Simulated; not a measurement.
# CH₈N₂OSi: single points with varied inputs, part 2 of 2

Gaussian basis; the settings change from run to run. The steps go on from the part before.

## (8) BHLYP/cc-pVDZ

This run has D3(BJ) with three-body dispersion, high accuracy.

Contents of in.yaml:

```yaml
crystal:
  periodic: [false, false, false]
  atoms:
    - {symbol: C, position_ang: [-1.761113, 0.741245, 0.885577]}
    - {symbol: O, position_ang: [-1.072184, -0.168224, 0.067967]}
    - {symbol: Si, position_ang: [0.566717, -0.294248, 0.001362]}
    - {symbol: N, position_ang: [1.152103, -1.823757, -0.452877]}
    - {symbol: N, position_ang: [1.099178, 0.803711, -1.192612]}
    - {symbol: H, position_ang: [-2.736817, 0.320105, 1.139259]}
    - {symbol: H, position_ang: [-1.925296, 1.694179, 0.368636]}
    - {symbol: H, position_ang: [-1.220942, 0.945268, 1.818820]}
    - {symbol: H, position_ang: [1.050586, -0.055534, 1.392217]}
    - {symbol: H, position_ang: [1.040387, -2.148106, -1.399853]}
    - {symbol: H, position_ang: [1.169876, -2.585233, 0.205105]}
    - {symbol: H, position_ang: [0.585903, 1.646585, -1.385963]}
    - {symbol: H, position_ang: [2.072203, 0.889409, -1.433037]}
basis:
  gaussian: {orbitals: cc-pVDZ}
hamiltonian: {xc: {name: BHLYP}, dispersion: d3bjatm}
accuracy: high
```

Started as:

```
> dft run in.yaml --threads 4 --pin off --events-out ev --progress --plain --max-ram 10444MiB
```

Output:

```text
Functional definition: BHLYP
  name "BHLYP"
  cite "Becke, J. Chem. Phys. 98, 1372 (1993) doi:10.1063/1.464304"
  cite "Becke, Phys. Rev. A 38, 3098 (1988) doi:10.1103/PhysRevA.38.3098"
  cite "Lee, Yang & Parr, Phys. Rev. B 37, 785 (1988) doi:10.1103/PhysRevB.37.785"
  parameter a = 0.5
  exchange = (1 - a)*b88_x + a*exact_x
  correlation = lyp_c
2763 factors; integrals over basis functions are off by at most 7.1e-9 eV
mean field evaluation 1: about -14061.8637 eV, gradient 6.7e1 eV
mean field evaluation 2: about -14061.9570 eV, gradient 6.5e1 eV
mean field evaluation 4: about -14070.3108 eV, gradient 2.2e0 eV
mean field evaluation 8: about -14070.9245 eV, gradient 3.1e-1 eV
mean field evaluation 16: about -14070.9249 eV, gradient 5.4e-5 eV
mean field -14070.92485523 eV, -517.0969508144 hartree, gradient 6.5e-8 eV, S^2 0.000000; 0 other end points of the search recorded, 0 dependent functions left out
reference -14070.92488597 eV, -517.0969519441 hartree; 25, 25 occupied and 89, 89 virtual orbitals, 2763 factors
Total energy: -14071.26782160 eV, -517.1095545959 hartree
```

Wall time 2.7 s (4 threads of Intel Xeon 6975P-C, shared host); peak memory 0.55 GiB.

## (9) r2SCAN/cc-pVTZ-DK

Options: multiplicity 3, atoms shaken by 0.15 Å, relativity set to none.

Contents of in.yaml:

```yaml
crystal:
  periodic: [false, false, false]
  atoms:
    - {symbol: C, position_ang: [-1.352848, 0.858058, 0.668321]}
    - {symbol: O, position_ang: [-1.347821, -0.138622, 0.190703]}
    - {symbol: Si, position_ang: [0.867953, -0.440099, -0.191243]}
    - {symbol: N, position_ang: [1.233354, -1.945165, -0.488775]}
    - {symbol: N, position_ang: [1.058301, 0.833643, -1.136420]}
    - {symbol: H, position_ang: [-2.861366, 0.224013, 1.137068]}
    - {symbol: H, position_ang: [-1.725239, 1.755188, 0.354688]}
    - {symbol: H, position_ang: [-1.040942, 1.008906, 1.643728]}
    - {symbol: H, position_ang: [1.205009, -0.083837, 1.194628]}
    - {symbol: H, position_ang: [1.054537, -2.081354, -1.168371]}
    - {symbol: H, position_ang: [1.421105, -2.523785, 0.215458]}
    - {symbol: H, position_ang: [0.737285, 1.589871, -1.386267]}
    - {symbol: H, position_ang: [2.117377, 0.954639, -1.424096]}
basis:
  gaussian: {orbitals: cc-pVTZ-DK}
magnetization: {spin_polarized: true, initial_magnetization: 2}
hamiltonian: {xc: {name: r2SCAN}, pseudopotentials: {relativity: none}}
output: {forces: true}
```

Launched as before.

Output:

```text
Functional definition: r2SCAN
  name "r2SCAN"
  cite "Furness, Kaplan, Ning, Perdew & Sun, J. Phys. Chem. Lett. 11, 8208 (2020) doi:10.1021/acs.jpclett.0c02405"
  cite "Furness, Kaplan, Ning, Perdew & Sun, J. Phys. Chem. Lett. 11, 9248 (2020) doi:10.1021/acs.jpclett.0c03077"
  parent r2scan
  parameter k0 = 0.174
  parameter k1 = 0.065
  parameter a1 = 4.9479
  exchange = r2scan_x(k0 = k0, k1 = k1, a1 = a1)
  correlation = r2scan_c
1437 factors; their error is unknown
mean field evaluation 1: about -14030.8287 eV, gradient 8.2e1 eV
mean field evaluation 2: about -13977.1995 eV, gradient 1.3e2 eV
mean field evaluation 4: about -14054.2894 eV, gradient 1.3e1 eV
mean field evaluation 8: about -14054.9451 eV, gradient 2.8e-1 eV
mean field evaluation 16: about -14054.9070 eV, gradient 8.9e-4 eV
mean field evaluation 32: about -14054.8009 eV, gradient 2.1e0 eV
mean field -14054.90701163 eV, -516.5083059193 hartree, gradient 5.9e-5 eV, S^2 2.008427; 2 other end points of the search recorded, 0 dependent functions left out
the calculation of the forces begins
reference -14054.90702794 eV, -516.5083065186 hartree; 26, 24 occupied and 240, 242 virtual orbitals, 1437 factors
WARN: the results are in doubt because the basis set is contracted for relativity, which is off
Total energy: -14054.90702794 eV, -516.5083065186 hartree
Atom 0 at    -1.352848     0.858058     0.668321 Å, force     1.250507    14.527701     7.567632 eV/Å
Atom 1 at    -1.347821    -0.138622     0.190703 Å, force     2.072848   -15.953950    -8.869763 eV/Å
Atom 2 at     0.867953    -0.440099    -0.191243 Å, force    -4.165124     2.416538     4.634466 eV/Å
Atom 3 at     1.233354    -1.945165    -0.488775 Å, force     9.826648     7.488188    30.218028 eV/Å
Atom 4 at     1.058301     0.833643    -1.136420 Å, force     8.946250    -6.651588    -0.826281 eV/Å
Atom 5 at    -2.861366     0.224013     1.137068 Å, force    -2.084927    -0.861205     0.673753 eV/Å
Atom 6 at    -1.725239     1.755188     0.354688 Å, force    -1.483030     2.716512    -2.155181 eV/Å
Atom 7 at    -1.040942     1.008906     1.643728 Å, force     1.180845     0.280345     2.951683 eV/Å
Atom 8 at     1.205009    -0.083837     1.194628 Å, force     0.104039    -0.249198     0.397652 eV/Å
Atom 9 at     1.054537    -2.081354    -1.168371 Å, force    -8.835815    -9.407132   -35.029970 eV/Å
Atom 10 at     1.421105    -2.523785     0.215458 Å, force     0.828847    -3.137268     2.513727 eV/Å
Atom 11 at     0.737285     1.589871    -1.386267 Å, force    -5.220617     9.336952    -2.785602 eV/Å
Atom 12 at     2.117377     0.954639    -1.424096 Å, force    -2.420473    -0.505895     0.709855 eV/Å
Dipole moment:     1.066618    -0.120418    -0.468215 e Å
In doubt: the basis set is contracted for relativity, which is off
```

Run time: 6.5 s. Hardware: 4 threads of Intel Xeon 6975P-C, shared host; peak memory 0.53 GiB.

Largest force 37.332 eV/Å, dipole 5.62 D, ⟨S²⟩ 2.008. The log holds a warning on this run.

## (10) B2PLYP/aug-cc-pVDZ

This run has multiplicity 3, high accuracy, the search for lower states set to off.

Contents of in.yaml:

```yaml
crystal:
  periodic: [false, false, false]
  atoms:
    - {symbol: C, position_ang: [-1.761113, 0.741245, 0.885577]}
    - {symbol: O, position_ang: [-1.072184, -0.168224, 0.067967]}
    - {symbol: Si, position_ang: [0.566717, -0.294248, 0.001362]}
    - {symbol: N, position_ang: [1.152103, -1.823757, -0.452877]}
    - {symbol: N, position_ang: [1.099178, 0.803711, -1.192612]}
    - {symbol: H, position_ang: [-2.736817, 0.320105, 1.139259]}
    - {symbol: H, position_ang: [-1.925296, 1.694179, 0.368636]}
    - {symbol: H, position_ang: [-1.220942, 0.945268, 1.818820]}
    - {symbol: H, position_ang: [1.050586, -0.055534, 1.392217]}
    - {symbol: H, position_ang: [1.040387, -2.148106, -1.399853]}
    - {symbol: H, position_ang: [1.169876, -2.585233, 0.205105]}
    - {symbol: H, position_ang: [0.585903, 1.646585, -1.385963]}
    - {symbol: H, position_ang: [2.072203, 0.889409, -1.433037]}
basis:
  gaussian: {orbitals: aug-cc-pVDZ}
magnetization: {spin_polarized: true, initial_magnetization: 2}
hamiltonian: {xc: {name: B2PLYP}}
accuracy: high
scf: {lower_state_search: off}
output: {forces: true}
```

Same command.

Output:

```text
Functional definition: B2PLYP
  name "B2PLYP"
  cite "Grimme, J. Chem. Phys. 124, 034108 (2006) doi:10.1063/1.2148954"
  cite "Becke, Phys. Rev. A 38, 3098 (1988) doi:10.1103/PhysRevA.38.3098"
  cite "Lee, Yang & Parr, Phys. Rev. B 37, 785 (1988) doi:10.1103/PhysRevB.37.785"
  parameter a = 0.53
  parameter c = 0.27
  exchange = (1 - a)*b88_x + a*exact_x
  correlation = (1 - c)*lyp_c + c*(mp2_os + mp2_ss)
these checks for a lower state are left out or cut short: starts, cluster_reference, orbital_swaps, neighbouring_geometries, increment
3847 factors; integrals over basis functions are off by at most 3.8e-9 eV
mean field evaluation 1: about -14038.4463 eV, gradient 5.3e1 eV
mean field evaluation 2: about -14038.4779 eV, gradient 5.3e1 eV
mean field evaluation 4: about -14051.2033 eV, gradient 1.6e1 eV
mean field evaluation 8: about -14052.9807 eV, gradient 9.0e-1 eV
mean field evaluation 16: about -14053.0294 eV, gradient 4.4e-2 eV
mean field evaluation 32: about -14053.0294 eV, gradient 1.5e-6 eV
mean field -14053.02941586 eV, -516.4393055474 hartree, gradient 4.9e-8 eV, S^2 2.005976; 0 other end points of the search recorded, 0 dependent functions left out
9 core orbitals not correlated: weight in the atoms' cores, before any rotation towards them, 1.000 or more for the frozen orbitals, at most 0.000 for the correlated occupied ones
reference -14053.02944404 eV, -516.4393065830 hartree; 17, 15 occupied and 165, 167 virtual orbitals, 3847 factors
second order -25.90093164 eV of doubles, -0.00000000 eV of singles
the calculation of the forces begins
Total energy: -14060.02269558 eV, -516.6963038370 hartree
Atom 0 at    -1.761113     0.741245     0.885577 Å, force    -0.491731     0.611606     0.456366 eV/Å
Atom 1 at    -1.072184    -0.168224     0.067967 Å, force    -0.414717    -0.456056    -0.516374 eV/Å
Atom 2 at     0.566717    -0.294248     0.001362 Å, force    -1.159803    -2.875161     2.826890 eV/Å
Atom 3 at     1.152103    -1.823757    -0.452877 Å, force     0.274660    -0.062090    -0.438162 eV/Å
Atom 4 at     1.099178     0.803711    -1.192612 Å, force     0.643440     0.744770    -0.504931 eV/Å
Atom 5 at    -2.736817     0.320105     1.139259 Å, force    -0.105620    -0.128545     0.007798 eV/Å
Atom 6 at    -1.925296     1.694179     0.368636 Å, force     0.026075     0.118633    -0.096619 eV/Å
Atom 7 at    -1.220942     0.945268     1.818820 Å, force     0.081926     0.021879     0.146991 eV/Å
Atom 8 at     1.050586    -0.055534     1.392217 Å, force     0.295648     0.449060    -0.179718 eV/Å
Atom 9 at     1.040387    -2.148106    -1.399853 Å, force     0.038526    -0.170179    -0.208737 eV/Å
Atom 10 at     1.169876    -2.585233     0.205105 Å, force    -0.029830    -0.200943     0.224974 eV/Å
Atom 11 at     0.585903     1.646585    -1.385963 Å, force    -1.152397     1.827501    -0.806876 eV/Å
Atom 12 at     2.072203     0.889409    -1.433037 Å, force     1.993823     0.119527    -0.911603 eV/Å
Dipole moment:    -0.367051    -0.753208     0.619978 e Å
Checks for a lower state left out: starts, cluster_reference, orbital_swaps, neighbouring_geometries, increment
```

Wall time 45 s (4 threads of Intel Xeon 6975P-C, shared host); peak memory 1.7 GiB.

Largest force 4.196 eV/Å, dipole 5.01 D, ⟨S²⟩ 2.006.

## (11) All runs side by side

```tsv
level	charge	multiplicity	geometry	functions	energy (eV)	time
HSE06/ANO-RCC-VTZP	1	2	shaken	266	-14073.975	3.4 min
wB97/aug-pcseg-2	0	3	relaxed	418	-14070.282	49 s
PBE0-DH/6-31++G**	0	1	relaxed	147	-14063.299	3.9 s
B97/aug-cc-pVTZ	0	1	relaxed	418	-14074.531	18 s
wB97X/ANO-RCC-VTZP	0	1	relaxed, point charge	266	-14096.638	7 s
B3LYP5/x2c-TZVPPall	0	1	relaxed	278	-14093.670	18 s
BHLYP/cc-pVDZ	0	1	relaxed	114	-14071.268	2.7 s
r2SCAN/cc-pVTZ-DK	0	3	shaken	266	-14054.907	6.5 s
B2PLYP/aug-cc-pVDZ	0	3	relaxed	191	-14060.023	45 s
```

## (12) Results

This closing draws on all 2 parts.

```
                                         quantity                        value
                                             runs                            9
                                         quickest         BHLYP/cc-pVDZ, 2.7 s
                                          slowest  HSE06/ANO-RCC-VTZP, 3.4 min
spread of total energies, same state and geometry                      30.4 eV
                  dipole, same state and geometry               0.58 to 0.75 D
```

**Reading.** Run time spans a factor of 74, from BHLYP/cc-pVDZ to HSE06/ANO-RCC-VTZP. The jobs differ in tasks and options as well as level. The totals spread over 30 eV; they can't be compared across methods or bases. Some of these runs are scalar-relativistic and others not, which shifts the totals of all-electron atoms past neon by several eV an atom and more; core potentials, where a basis has them, take the core out of the total altogether. At the PBE0-D4/def2-TZVP geometry and in the same state, the sound runs without point charges leave forces up to 0.43 eV/Å (PBE0-DH/6-31++G**). At that geometry and state the dipole changes by 29 % between the lowest and highest value.
